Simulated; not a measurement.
# CHGeSi (quartet): one geometry, many settings, part 2 of 2

Gaussian basis; the settings change from run to run. The steps go on from the part before.

## (9) CCSDT(Q)/B on UHF/STO-3G

Input file in.yaml:

```yaml
crystal:
  periodic: [false, false, false]
  atoms:
    - {symbol: C, position_ang: [0.000000, -1.295042, 0.783371]}
    - {symbol: Si, position_ang: [0.000000, 0.307666, 1.547779]}
    - {symbol: Ge, position_ang: [0.000000, 0.087954, -0.769988]}
    - {symbol: H, position_ang: [0.000000, 0.520279, 3.028890]}
basis:
  gaussian: {orbitals: STO-3G, fitting: {mean_field: def2-universal-jkfit}}
magnetization: {spin_polarized: true, initial_magnetization: 3}
correlation: {method: ccsdt_q_b, electrons: outside_noble_gas, diis_vectors: 2}
output: {forces: true}
```

Started as:

```console
$ dft run in.yaml --threads 1 --pin off --events-out ev --progress --plain --max-ram 2393MiB
```

The log of the run:

```text
Functional definition: HF
  name "HF"
  cite "Fock, Z. Phys. 61, 126 (1930) doi:10.1007/BF01340294"
  parent pbe
  exchange = exact_x
  correlation = 0
487 factors; integrals over basis functions are off by at most 1.6e-2 eV
mean field evaluation 1: about -64625.3217 eV, gradient 1.3e1 eV
mean field evaluation 2: about -64626.6677 eV, gradient 1.1e1 eV
mean field evaluation 4: about -64628.1619 eV, gradient 2.9e0 eV
mean field evaluation 8: about -64628.8509 eV, gradient 4.0e-1 eV
mean field evaluation 16: about -64628.4678 eV, gradient 3.8e0 eV
mean field evaluation 32: about -64627.7166 eV, gradient 3.6e0 eV
mean field evaluation 64: about -64628.2395 eV, gradient 1.1e0 eV
mean field evaluation 96: about -64628.0540 eV, gradient 3.3e-1 eV
mean field evaluation 128: about -64628.1403 eV, gradient 1.5e-2 eV
mean field evaluation 160: about -64627.9673 eV, gradient 1.3e0 eV
mean field evaluation 192: about -64628.0724 eV, gradient 7.9e-3 eV
mean field evaluation 224: about -64625.4068 eV, gradient 6.4e0 eV
mean field evaluation 256: about -64627.1020 eV, gradient 1.8e0 eV
mean field evaluation 288: about -64626.3585 eV, gradient 5.4e-2 eV
mean field evaluation 320: about -64627.1813 eV, gradient 1.2e0 eV
mean field evaluation 352: about -64622.1921 eV, gradient 1.6e1 eV
mean field evaluation 384: about -64627.7922 eV, gradient 4.9e-1 eV
mean field evaluation 416: about -64626.4192 eV, gradient 8.9e-1 eV
mean field evaluation 448: about -64619.5071 eV, gradient 1.5e1 eV
mean field evaluation 480: about -64624.9264 eV, gradient 4.8e0 eV
mean field evaluation 512: about -64627.5024 eV, gradient 2.1e0 eV
mean field -64628.85989981 eV, -2375.0667943035 hartree, gradient 1.7e-6 eV, S^2 4.383429; 22 other end points of the search recorded, 0 dependent functions left out
determinant -64628.85989981 eV, -2375.0667943035 hartree, with singles and doubles -64632.34887406 eV, -2375.1950117421 hartree
determinant -64628.14028325 eV, -2375.0403488824 hartree, with singles and doubles -64631.42121278 eV, -2375.1609208188 hartree
determinant -64628.07243605 eV, -2375.0378555440 hartree, with singles and doubles -64631.24236043 eV, -2375.1543481163 hartree
determinant -64627.81622721 eV, -2375.0284400429 hartree, with singles and doubles -64631.17933277 eV, -2375.1520318925 hartree
determinant -64627.60913439 eV, -2375.0208295221 hartree, with singles and doubles -64632.12057223 eV, -2375.1866218046 hartree
determinant -64627.52151553 eV, -2375.0176095881 hartree, with singles and doubles -64632.04937594 eV, -2375.1840053894 hartree
determinant -64626.61459511 eV, -2374.9842808774 hartree, with singles and doubles -64630.74758415 eV, -2375.1361654234 hartree
determinant -64626.35871215 eV, -2374.9748773523 hartree, with singles and doubles -64629.89976081 eV, -2375.1050084905 hartree
determinant -64626.23369080 eV, -2374.9702829022 hartree, with singles and doubles -64630.74542407 eV, -2375.1360860420 hartree
determinant -64626.16056586 eV, -2374.9675956106 hartree, with singles and doubles -64629.69701037 eV, -2375.0975575492 hartree
determinant -64625.69613527 eV, -2374.9505281010 hartree, with singles and doubles -64628.54396966 eV, -2375.0551840844 hartree
determinant -64628.85989981 eV, -2375.0667943035 hartree, with singles and doubles -64632.39684691 eV, -2375.1967747117 hartree
determinant -64627.60913439 eV, -2375.0208295221 hartree, with singles and doubles -64632.29835742 eV, -2375.1931552897 hartree
determinant -64627.52151553 eV, -2375.0176095881 hartree, with singles and doubles -64632.32361289 eV, -2375.1940834114 hartree
determinant -64627.40537359 eV, -2375.0133414507 hartree, with singles and doubles -64631.98966535 eV, -2375.1818110654 hartree
determinant -64627.40272559 eV, -2375.0132441383 hartree, with singles and doubles -64632.32534526 eV, -2375.1941470746 hartree
determinant -64627.40272559 eV, -2375.0132441383 hartree, with singles and doubles -64632.35407521 eV, -2375.1952028809 hartree
20 core orbitals not correlated, not the lowest: weight in the atoms' cores, before any rotation towards them, 0.499 or more for the frozen orbitals, at most 0.379 for the correlated occupied ones
reference -64628.85989981 eV, -2375.0667943035 hartree; 8, 5 occupied and 5, 8 virtual orbitals, 487 factors
second order -2.19448777 eV of doubles, -0.00000000 eV of singles
cycle   1  -2.69462932 eV  change   -5.0e-1 eV  update   1.1e-1
cycle   2  -3.24985209 eV  change   -5.6e-1 eV  update   6.6e-2
cycle   3  -3.44475533 eV  change   -1.9e-1 eV  update   4.3e-2
cycle   4  -3.56340307 eV  change   -1.2e-1 eV  update   2.9e-2
cycle   5  -3.65911940 eV  change   -9.6e-2 eV  update   2.0e-2
cycle   6  -3.67908643 eV  change   -2.0e-2 eV  update   1.3e-2
cycle   7  -3.70253607 eV  change   -2.3e-2 eV  update   1.0e-2
cycle   8  -3.71975112 eV  change   -1.7e-2 eV  update   7.4e-3
cycle   9  -3.72672864 eV  change   -7.0e-3 eV  update   6.0e-3
cycle  10  -3.73682033 eV  change   -1.0e-2 eV  update   4.9e-3
cycle  11  -3.73995587 eV  change   -3.1e-3 eV  update   3.7e-3
cycle  12  -3.74284661 eV  change   -2.9e-3 eV  update   3.0e-3
cycle  13  -3.74482328 eV  change   -2.0e-3 eV  update   2.5e-3
cycle  14  -3.74571740 eV  change   -8.9e-4 eV  update   2.0e-3
cycle  15  -3.74521776 eV  change    5.0e-4 eV  update   1.7e-3
cycle  16  -3.74471747 eV  change    5.0e-4 eV  update   1.3e-3
cycle  17  -3.74372172 eV  change    1.0e-3 eV  update   1.1e-3
cycle  18  -3.74248144 eV  change    1.2e-3 eV  update   9.4e-4
cycle  19  -3.74068219 eV  change    1.8e-3 eV  update   8.0e-4
cycle  20  -3.73953516 eV  change    1.1e-3 eV  update   6.6e-4
cycle  21  -3.73869350 eV  change    8.4e-4 eV  update   5.9e-4
cycle  22  -3.73773755 eV  change    9.6e-4 eV  update   5.3e-4
cycle  23  -3.73696028 eV  change    7.8e-4 eV  update   4.7e-4
cycle  24  -3.73646736 eV  change    4.9e-4 eV  update   4.2e-4
cycle  25  -3.73591964 eV  change    5.5e-4 eV  update   3.7e-4
cycle  26  -3.73559932 eV  change    3.2e-4 eV  update   3.2e-4
cycle  27  -3.73548783 eV  change    1.1e-4 eV  update   2.7e-4
cycle  28  -3.73548717 eV  change    6.6e-7 eV  update   2.3e-4
cycle  29  -3.73551075 eV  change   -2.4e-5 eV  update   1.8e-4
cycle  30  -3.73558261 eV  change   -7.2e-5 eV  update   1.5e-4
cycle  31  -3.73570095 eV  change   -1.2e-4 eV  update   1.3e-4
cycle  32  -3.73583469 eV  change   -1.3e-4 eV  update   1.1e-4
cycle  33  -3.73592722 eV  change   -9.3e-5 eV  update   9.9e-5
cycle  34  -3.73602932 eV  change   -1.0e-4 eV  update   9.1e-5
cycle  35  -3.73615315 eV  change   -1.2e-4 eV  update   8.3e-5
cycle  36  -3.73626172 eV  change   -1.1e-4 eV  update   7.5e-5
cycle  37  -3.73637382 eV  change   -1.1e-4 eV  update   6.7e-5
cycle  38  -3.73649706 eV  change   -1.2e-4 eV  update   5.7e-5
cycle  39  -3.73656224 eV  change   -6.5e-5 eV  update   4.8e-5
cycle  40  -3.73660529 eV  change   -4.3e-5 eV  update   4.2e-5
cycle  41  -3.73662812 eV  change   -2.3e-5 eV  update   3.4e-5
cycle  42  -3.73663185 eV  change   -3.7e-6 eV  update   2.7e-5
cycle  43  -3.73662032 eV  change    1.2e-5 eV  update   2.4e-5
cycle  44  -3.73659536 eV  change    2.5e-5 eV  update   2.1e-5
cycle  45  -3.73657043 eV  change    2.5e-5 eV  update   1.8e-5
cycle  46  -3.73654887 eV  change    2.2e-5 eV  update   1.6e-5
cycle  47  -3.73652079 eV  change    2.8e-5 eV  update   1.5e-5
cycle  48  -3.73649531 eV  change    2.5e-5 eV  update   1.3e-5
cycle  49  -3.73647335 eV  change    2.2e-5 eV  update   1.2e-5
cycle  50  -3.73644741 eV  change    2.6e-5 eV  update   1.1e-5
cycle  51  -3.73642646 eV  change    2.1e-5 eV  update   9.1e-6
cycle  52  -3.73641931 eV  change    7.1e-6 eV  update   7.6e-6
cycle  53  -3.73641590 eV  change    3.4e-6 eV  update   6.7e-6
cycle  54  -3.73641573 eV  change    1.7e-7 eV  update   5.3e-6
cycle  55  -3.73641790 eV  change   -2.2e-6 eV  update   4.3e-6
cycle  56  -3.73642188 eV  change   -4.0e-6 eV  update   3.8e-6
cycle  57  -3.73642763 eV  change   -5.7e-6 eV  update   3.4e-6
cycle  58  -3.73643239 eV  change   -4.8e-6 eV  update   2.9e-6
cycle  59  -3.73643708 eV  change   -4.7e-6 eV  update   2.7e-6
cycle  60  -3.73644244 eV  change   -5.4e-6 eV  update   2.4e-6
cycle  61  -3.73644556 eV  change   -3.1e-6 eV  update   2.2e-6
cycle  62  -3.73644982 eV  change   -4.3e-6 eV  update   2.0e-6
cycle  63  -3.73645405 eV  change   -4.2e-6 eV  update   1.7e-6
cycle  64  -3.73645579 eV  change   -1.7e-6 eV  update   1.4e-6
cycle  65  -3.73645643 eV  change   -6.4e-7 eV  update   1.2e-6
cycle  66  -3.73645661 eV  change   -1.8e-7 eV  update   9.9e-7
cycle  67  -3.73645631 eV  change    3.0e-7 eV  update   7.9e-7
cycle  68  -3.73645572 eV  change    5.8e-7 eV  update   6.9e-7
cycle  69  -3.73645487 eV  change    8.6e-7 eV  update   6.0e-7
cycle  70  -3.73645417 eV  change    7.0e-7 eV  update   5.4e-7
cycle  71  -3.73645334 eV  change    8.3e-7 eV  update   4.9e-7
cycle  72  -3.73645219 eV  change    1.1e-6 eV  update   4.4e-7
cycle  73  -3.73645139 eV  change    8.1e-7 eV  update   3.8e-7
perturbative correction -0.02558388 eV, -0.0009401901 hartree
the calculation of the forces begins
Total energy: -64632.62193508 eV, -2375.2050465494 hartree
Atom 0 at     0.000000    -1.295042     0.783371 Å, force     0.000000     0.226523    -0.332170 eV/Å
Atom 1 at     0.000000     0.307666     1.547779 Å, force    -0.000000     0.052577    -0.483511 eV/Å
Atom 2 at     0.000000     0.087954    -0.769988 Å, force     0.000000    -0.176161     1.441317 eV/Å
Atom 3 at     0.000000     0.520279     3.028890 Å, force     0.000000    -0.102939    -0.625636 eV/Å
Dipole moment:    -0.000000     0.297306     0.054696 e Å
```

Run time: 29 s. Hardware: 1 thread of Arm Neoverse V1, shared host; peak memory 0.34 GiB.

From the report: ⟨S²⟩ of the determinant 4.383 (pure quartet: 3.75); correlation -3.7620 eV; T1 0.073; largest double amplitude 0.19. The determinant is far from a pure spin state, so its energy mixes those of several spin states (harmless only where they are near-degenerate, as at dissociation).

## (10) MP2 on UHF/cc-pVDZ

Changes to in.yaml since step 9:

```diff
@@ -8,5 +8,8 @@
 basis:
-  gaussian: {orbitals: STO-3G, fitting: {mean_field: def2-universal-jkfit}}
+  gaussian: {orbitals: cc-pVDZ}
 magnetization: {spin_polarized: true, initial_magnetization: 3}
-correlation: {method: ccsdt_q_b, electrons: outside_noble_gas, diis_vectors: 2}
+hamiltonian: {pseudopotentials: {relativity: none}}
+correlation: {method: mp2, electrons: outside_noble_gas}
+accuracy: high
+scf: {lower_state_search: light}
 output: {forces: true}
```

Same command.

The log of the run, shortened:

```text
Functional definition: HF
  name "HF"
  cite "Fock, Z. Phys. 61, 126 (1930) doi:10.1007/BF01340294"
  parent pbe
[...]
1364 factors; integrals over basis functions are off by at most 4.4e-9 eV
[...]
mean field -65375.50175778 eV, -2402.5053764916 hartree, gradient 4.0e-8 eV, S^2 4.178854; 15 other end points of the search recorded, 0 dependent functions left out
20 core orbitals not correlated: weight in the atoms' cores, before any rotation towards them, 0.999 or more for the frozen orbitals, at most 0.001 for the correlated occupied ones
reference -65375.50175778 eV, -2402.5053764916 hartree; 8, 5 occupied and 36, 39 virtual orbitals, 1364 factors
second order -6.29597644 eV of doubles, -0.00000000 eV of singles
[...]
Total energy: -65381.79773422 eV, -2402.7367493582 hartree
Atom 0 at     0.000000    -1.295042     0.783371 Å, force     0.000000    -0.284987    -0.486129 eV/Å
Atom 1 at     0.000000     0.307666     1.547779 Å, force    -0.000000     0.434130     0.563317 eV/Å
Atom 2 at     0.000000     0.087954    -0.769988 Å, force     0.000000    -0.217239    -0.137635 eV/Å
Atom 3 at     0.000000     0.520279     3.028890 Å, force    -0.000000     0.068096     0.060446 eV/Å
Dipole moment:    -0.000000     0.404161     0.189041 e Å
```

It took 23 s on 1 thread of Arm Neoverse V1, shared host.

From the report: ⟨S²⟩ of the determinant 4.179 (pure quartet: 3.75).

## (11) All runs side by side

 † marks a result that the program doubts.

```csv
level,correlated,functions,energy (eV),time
HF/cc-pVDZ (relativity set),,64,-65855.6830,9 s
BCCD(T) on ROHF/cc-pVDZ,outside noble gas,64,-65383.5803,1.9 min
CCSD on ROHF/6-31G*,outside noble gas,71,-65375.2118,85 s
"MRCISD+Q(relaxed)(3,6)/STO-3G",valence,33,-64631.5712,4.6 s
CCSD on UHF/6-31G (beside a point charge),outside noble gas,53,-65370.0648,5.5 s
CCSD on ROHF/STO-3G (relativity set) †,valence,33,-65102.6495,10 s
HF/6-31G,,53,-65365.3915,4.1 s
CCSDT(Q)/B on UHF/STO-3G,outside noble gas,33,-64632.6219,29 s
MP2 on UHF/cc-pVDZ,outside noble gas,64,-65381.7977,23 s
```

## (12) What came out

The summary covers parts 1 to 2.

```
quantity                             value
    runs                                 9
quickest                   HF/6-31G, 4.1 s
 slowest  BCCD(T) on ROHF/cc-pVDZ, 1.9 min
```

What this shows: Total energies in different bases, with other cores or another treatment of relativity can't be set against each other. BCCD(T) on ROHF/cc-pVDZ took 28 times as long as HF/6-31G; the jobs differ in more than the method.
